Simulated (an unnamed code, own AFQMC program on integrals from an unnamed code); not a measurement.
# CuS (doublet): quantum Monte Carlo beside coupled cluster at distance Cu1–S2 = 2.516 Å, def2-SVP, part 2 of 2

unnamed code, Gaussian basis, and an in-house AFQMC program on its integrals; all values are calculated; def2-SVP, frozen cores. Earlier steps stand in the parts before.

### Step 8. CCSD(T) on UHF

File in.yaml:

```yaml
crystal:
  periodic: [false, false, false]
  atoms:
    - {symbol: Cu, position_ang: [0.000000, 0.000000, 0.000000]}
    - {symbol: S, position_ang: [0.000000, 0.000000, 2.516000]}
basis:
  gaussian: {orbitals: def2-SVP}
magnetization: {spin_polarized: true, initial_magnetization: 1}
correlation: {method: ccsd_t, electrons: outside_noble_gas, hamiltonian_folder: ham}
```

The run is started by

```
dft run in.yaml --threads 1 --pin off --events-out ev --progress --plain --max-ram 1382MiB
```

The program printed:

```text
Functional definition: HF
  name "HF"
  cite "Fock, Z. Phys. 61, 126 (1930) doi:10.1007/BF01340294"
  parent pbe
  exchange = exact_x
  correlation = 0
506 factors; integrals over basis functions are off by at most 1.0e-3 eV
mean field evaluation 1: about -55401.2055 eV, gradient 3.3e1 eV
mean field evaluation 2: about -55401.2475 eV, gradient 3.3e1 eV
mean field evaluation 4: about -55404.8844 eV, gradient 2.0e0 eV
mean field evaluation 8: about -55404.9714 eV, gradient 2.6e-1 eV
mean field evaluation 16: about -55404.9744 eV, gradient 5.0e-6 eV
mean field evaluation 32: about -55404.1968 eV, gradient 2.7e-4 eV
mean field evaluation 64: about -55404.0491 eV, gradient 1.5e-2 eV
mean field evaluation 96: about -55404.0012 eV, gradient 3.6e-4 eV
mean field evaluation 128: about -55404.2537 eV, gradient 7.4e-1 eV
mean field evaluation 160: about -55404.0201 eV, gradient 1.4e0 eV
mean field evaluation 192: about -55397.9091 eV, gradient 4.1e1 eV
mean field evaluation 224: about -55404.0243 eV, gradient 4.6e0 eV
mean field evaluation 256: about -55403.0750 eV, gradient 1.4e1 eV
mean field evaluation 288: about -55404.1587 eV, gradient 1.3e0 eV
mean field evaluation 320: about -55404.0703 eV, gradient 1.5e-1 eV
mean field evaluation 352: about -55397.9665 eV, gradient 4.0e1 eV
mean field evaluation 384: about -55404.0853 eV, gradient 2.0e0 eV
mean field evaluation 416: about -55403.9944 eV, gradient 3.7e-1 eV
mean field evaluation 448: about -55404.0705 eV, gradient 3.7e-2 eV
mean field evaluation 480: about -55404.3363 eV, gradient 4.7e-3 eV
mean field evaluation 512: about -55404.2375 eV, gradient 2.1e-2 eV
mean field evaluation 544: about -55403.0955 eV, gradient 4.5e-2 eV
mean field evaluation 576: about -55403.0956 eV, gradient 6.8e-4 eV
mean field evaluation 608: about -55402.6788 eV, gradient 4.4e-4 eV
mean field evaluation 640: about -55402.7940 eV, gradient 4.6e0 eV
mean field evaluation 672: about -55402.2504 eV, gradient 6.2e-3 eV
mean field evaluation 704: about -55401.9552 eV, gradient 1.2e-1 eV
mean field evaluation 736: about -55401.9428 eV, gradient 4.6e-1 eV
mean field evaluation 768: about -55401.9548 eV, gradient 1.8e-1 eV
mean field evaluation 800: about -55403.0007 eV, gradient 1.3e1 eV
mean field evaluation 832: about -55403.9878 eV, gradient 2.1e0 eV
mean field evaluation 864: about -55404.1436 eV, gradient 7.7e-1 eV
mean field evaluation 896: about -55403.9923 eV, gradient 1.1e-1 eV
mean field evaluation 928: about -55403.9854 eV, gradient 3.5e-1 eV
mean field evaluation 960: about -55404.1888 eV, gradient 6.8e-4 eV
mean field evaluation 992: about -55403.9917 eV, gradient 6.9e-1 eV
mean field evaluation 1024: about -55404.1492 eV, gradient 1.2e-1 eV
mean field evaluation 1056: about -55404.1037 eV, gradient 2.8e-1 eV
mean field evaluation 1088: about -55403.8995 eV, gradient 2.7e-1 eV
mean field evaluation 1120: about -55403.8899 eV, gradient 6.6e-1 eV
mean field evaluation 1152: about -55404.0705 eV, gradient 2.1e-3 eV
mean field evaluation 1184: about -55402.6078 eV, gradient 3.9e-1 eV
mean field evaluation 1216: about -55399.4514 eV, gradient 4.9e1 eV
mean field evaluation 1248: about -55402.6405 eV, gradient 4.5e-3 eV
mean field evaluation 1280: about -55404.1886 eV, gradient 5.4e-2 eV
mean field evaluation 1312: about -55404.1622 eV, gradient 9.4e-2 eV
mean field evaluation 1344: about -55404.1500 eV, gradient 5.5e-2 eV
mean field evaluation 1376: about -55404.1968 eV, gradient 4.1e-2 eV
mean field evaluation 1408: about -55404.0385 eV, gradient 3.3e0 eV
mean field evaluation 1440: about -55404.1888 eV, gradient 1.1e-2 eV
mean field evaluation 1472: about -55404.0705 eV, gradient 3.2e-4 eV
mean field evaluation 1504: about -55403.7013 eV, gradient 4.0e-4 eV
mean field evaluation 1536: about -55402.1123 eV, gradient 3.3e0 eV
mean field evaluation 1568: about -55403.4823 eV, gradient 1.7e1 eV
mean field evaluation 1600: about -55403.6834 eV, gradient 5.5e-1 eV
mean field evaluation 1632: about -55404.0671 eV, gradient 3.7e0 eV
mean field evaluation 1664: about -55404.0719 eV, gradient 3.0e-1 eV
mean field evaluation 1696: about -55403.9896 eV, gradient 6.1e-1 eV
mean field evaluation 1728: about -55404.1585 eV, gradient 2.4e-1 eV
mean field evaluation 1760: about -55404.0276 eV, gradient 3.4e-1 eV
mean field evaluation 1792: about -55403.9860 eV, gradient 3.4e0 eV
mean field evaluation 1824: about -55403.8369 eV, gradient 1.1e0 eV
mean field evaluation 1856: about -55403.9870 eV, gradient 4.0e-1 eV
mean field evaluation 1888: about -55404.1498 eV, gradient 7.4e-2 eV
mean field evaluation 1920: about -55404.0705 eV, gradient 1.8e-2 eV
mean field evaluation 1952: about -55404.0012 eV, gradient 7.9e-6 eV
mean field evaluation 1984: about -55404.0549 eV, gradient 1.6e-2 eV
mean field evaluation 2016: about -55403.9926 eV, gradient 2.2e-4 eV
mean field -55404.97444886 eV, -2036.0952561552 hartree, gradient 5.0e-6 eV, S^2 0.774227; 39 other end points of the search recorded, 0 dependent functions left out
determinant -55404.97444886 eV, -2036.0952561552 hartree, with singles and doubles -55415.22922336 eV, -2036.4721121670 hartree
determinant -55404.33633319 eV, -2036.0718058369 hartree, with singles and doubles -55412.81387881 eV, -2036.3833498920 hartree
determinant -55404.30698511 eV, -2036.0707273148 hartree, with singles and doubles -55412.86330762 eV, -2036.3851663672 hartree
determinant -55404.23757757 eV, -2036.0681766347 hartree, with singles and doubles -55412.62528579 eV, -2036.3764192262 hartree
determinant -55404.19678133 eV, -2036.0666774005 hartree, with singles and doubles -55412.74795408 eV, -2036.3809272027 hartree
determinant -55404.18883194 eV, -2036.0663852658 hartree, with singles and doubles -55412.69616460 eV, -2036.3790239746 hartree
determinant -55404.16234127 eV, -2036.0654117517 hartree, with singles and doubles -55412.68377967 eV, -2036.3785688367 hartree
determinant -55404.15012383 eV, -2036.0649627691 hartree, with singles and doubles -55412.61835003 eV, -2036.3761643419 hartree
determinant -55404.07602062 eV, -2036.0622395262 hartree, with singles and doubles -55415.02228122 eV, -2036.4645071837 hartree
determinant -55404.07051595 eV, -2036.0620372332 hartree, with singles and doubles -55412.59980237 eV, -2036.3754827279 hartree
determinant -55404.05487646 eV, -2036.0614624929 hartree, with singles and doubles -55415.06695964 eV, -2036.4661490852 hartree
determinant -55404.04912464 eV, -2036.0612511173 hartree, with singles and doubles -55412.57614516 eV, -2036.3746133413 hartree
determinant -55404.04893199 eV, -2036.0612440375 hartree, with singles and doubles -55412.57625734 eV, -2036.3746174639 hartree
determinant -55404.00116816 eV, -2036.0594887489 hartree, with singles and doubles -55412.43398933 eV, -2036.3693892111 hartree
determinant -55403.99313189 eV, -2036.0591934215 hartree, with singles and doubles -55412.45468918 eV, -2036.3701499164 hartree
determinant -55403.99256062 eV, -2036.0591724279 hartree, with singles and doubles -55412.45385979 eV, -2036.3701194371 hartree
determinant -55403.90319032 eV, -2036.0558881300 hartree, with singles and doubles -55412.37195994 eV, -2036.3671096732 hartree
determinant -55403.90306425 eV, -2036.0558834968 hartree, with singles and doubles -55412.37142805 eV, -2036.3670901263 hartree
determinant -55403.70130493 eV, -2036.0484689785 hartree, with singles and doubles -55413.80836206 eV, -2036.4198964773 hartree
determinant -55403.60721660 eV, -2036.0450112961 hartree, with singles and doubles -55413.51296972 eV, -2036.4090410091 hartree
determinant -55403.09555016 eV, -2036.0262079013 hartree, with singles and doubles -55413.04037784 eV, -2036.3916735778 hartree
determinant -55402.67883536 eV, -2036.0108939149 hartree, with singles and doubles -55412.69098697 eV, -2036.3788337003 hartree
determinant -55402.64046420 eV, -2036.0094838010 hartree, with singles and doubles -55412.10355238 eV, -2036.3572458771 hartree
determinant -55402.60472361 eV, -2036.0081703585 hartree, with singles and doubles -55411.26474350 eV, -2036.3264202195 hartree
determinant -55402.59651771 eV, -2036.0078687973 hartree, with singles and doubles -55411.26134363 eV, -2036.3262952766 hartree
determinant -55402.31501365 eV, -2035.9975237136 hartree, with singles and doubles -55410.60947034 eV, -2036.3023393750 hartree
determinant -55402.25044365 eV, -2035.9951508099 hartree, with singles and doubles -55412.58252924 eV, -2036.3748479521 hartree
determinant -55404.97444886 eV, -2036.0952561552 hartree, with singles and doubles -55415.23555646 eV, -2036.4723449040 hartree
determinant -55404.07602062 eV, -2036.0622395262 hartree, with singles and doubles -55415.18674920 eV, -2036.4705512704 hartree
determinant -55404.05487646 eV, -2036.0614624929 hartree, with singles and doubles -55415.17802307 eV, -2036.4702305910 hartree
14 core orbitals not correlated: weight in the atoms' cores, before any rotation towards them, 1.000 or more for the frozen orbitals, at most 0.000 for the correlated occupied ones
reference -55404.97444886 eV, -2036.0952561552 hartree; 9, 8 occupied and 26, 27 virtual orbitals, 506 factors
second order -10.65162205 eV of doubles, -0.00000000 eV of singles
cycle   1  -10.26111454 eV  change   -6.9e-6 eV  update   2.4e-6
perturbative correction -0.40131314 eV, -0.0147479860 hartree
Total energy: -55415.63687655 eV, -2036.4870931454 hartree
```

Wall time 15 s (1 thread of AMD EPYC 9R45 (Zen 5), shared host).

From the report: ⟨S²⟩ of the determinant 0.774 (pure doublet: 0.75); correlation -10.6624 eV; T1 0.029; largest double amplitude 0.06.

This run also writes the integrals to the folder ham.

### Step 9. Phaseless AFQMC, CISD trial on UHF

It reads the integrals that the CCSD(T) run on this determinant wrote.

The run is started by

```
afqmc ham --method phaseless --trial cisd --walkers 60 --populations 1 --least-time 40 --time-step 0.005 --steps-per-block 50 --equilibration-blocks 40 --max-blocks 300 --target-error 0.00049 --factor-cut 1e-05 --start spin_pure --seed 7031 --release-times 0.24,0.6,1.2,1.8,2.6 --release-step 0.04 --release-every 4 --taylor-order 6
```

The program printed:

```text
orbitals 35  electrons 9 8  factors 274 of 506
reference energy -2036.09525616 Eh
CCSD correlation -0.37708891 Eh in 19 cycles, weight of the determinant in the CISD state 0.8698
energy of the start -2036.471286 Eh
 block  time / (1/Eh)  mean weight  energy / Eh
     1     0.250  0.9985  -2036.468938
     2     0.500  0.9999  -2036.470024
     3     0.750  1.0033  -2036.481520
     4     1.000  1.0022  -2036.502881
     5     1.250  0.9967  -2036.477761
     6     1.500  1.0017  -2036.480254
     7     1.750  1.0025  -2036.482157
     8     2.000  1.0013  -2036.476879
     9     2.250  0.9991  -2036.488293
    10     2.500  1.0000  -2036.472821
    17     4.250  1.0011  -2036.484837
    25     6.250  1.0007  -2036.490307
    33     8.250  0.9990  -2036.481600
    41    10.250  0.9990  -2036.490476
    49    12.250  0.9961  -2036.465294
    57    14.250  0.9975  -2036.483660
    65    16.250  1.0041  -2036.479837
    73    18.250  1.0032  -2036.503995
    81    20.250  0.9996  -2036.464768
    89    22.250  1.0004  -2036.506291
    97    24.250  1.0045  -2036.501782
   105    26.250  1.0010  -2036.481258
   113    28.250  1.0049  -2036.490570
   121    30.250  1.0015  -2036.511643
   129    32.250  1.0001  -2036.496612
   137    34.250  1.0022  -2036.468287
   145    36.250  1.0003  -2036.492424
   153    38.250  1.0014  -2036.477971
   161    40.250  1.0026  -2036.466186
   169    42.250  1.0018  -2036.497073
   177    44.250  1.0023  -2036.507221
   185    46.250  0.9997  -2036.474668
   193    48.250  0.9965  -2036.491007
   201    50.250  0.9995  -2036.458220
   209    52.250  1.0017  -2036.504093
   217    54.250  0.9980  -2036.476717
   225    56.250  1.0012  -2036.482209
   233    58.250  1.0027  -2036.489628
   241    60.250  1.0005  -2036.528934
   249    62.250  0.9965  -2036.470384
   257    64.250  0.9980  -2036.467081
   265    66.250  1.0081  -2036.482457
   273    68.250  1.0023  -2036.491624
   281    70.250  1.0030  -2036.484549
   289    72.250  1.0056  -2036.499994
   297    74.250  1.0031  -2036.491710
   305    76.250  1.0023  -2036.472630
   313    78.250  1.0012  -2036.486102
   321    80.250  0.9980  -2036.484949
   329    82.250  1.0009  -2036.480309
   337    84.250  0.9966  -2036.464425
blocks merged  error / Eh  count
     1  0.000872  300
     2  0.001034  150
     4  0.001222  75
     8  0.001172  37
    16  0.001186  18
    32  0.001117  9
released: time / (1/Eh)  energy / Eh  error  mean overlap
  0.24  -2036.484569  0.001716  1.0054
  0.60  -2036.486094  0.002294  1.0039
  1.20  -2036.486430  0.002781  0.9699
  1.80  -2036.485848  0.004685  0.9696
  2.60  -2036.489127  0.007343  0.9860
energy -2036.485148 +/- 0.001186 Eh
```

Hardware: 1 thread of AMD EPYC 9R45 (Zen 5), shared host.

Energy -55415.5839 ± 0.0323 eV. Caveats: constraint bias not in the error; error above the target.

### Step 10. AFQMC on the ladder

On the UHF determinant, counted from CCSD(T) (a yardstick, not exact):

```csv
level,energy (eV),from CCSD(T) (kcal/mol),statistical error (kcal/mol)
HF,-55404.9744,+245.88,
MP2,-55415.6261,+0.25,
CCSD,-55415.2356,+9.25,
CCSD(T),-55415.6369,0.00,
"Phaseless AFQMC, CISD trial, step 0.005, 60 walkers",-55415.5839,+1.22,0.74
```

The functionals' totals stand on their own zeros and serve differences with other points: PBE -55453.292 eV; r2SCAN -55463.560 eV; PBE0 -55454.361 eV; B3LYP -55466.584 eV; wB97M-V -55461.769 eV; B2PLYP -55451.879 eV.

### Step 11. Outcome

What follows sums up all 2 parts.

| quantity | value |
| --- | --- |
| Phaseless AFQMC, CISD trial on UHF from CCSD(T) | +1.22 ± 0.74 kcal/mol |

What this shows: On UHF the phaseless walk with the CISD trial lies +1.22 kcal/mol from CCSD(T), within three error bars. Error bars are statistical and leave out the constraint, the time step and what remains of the start.
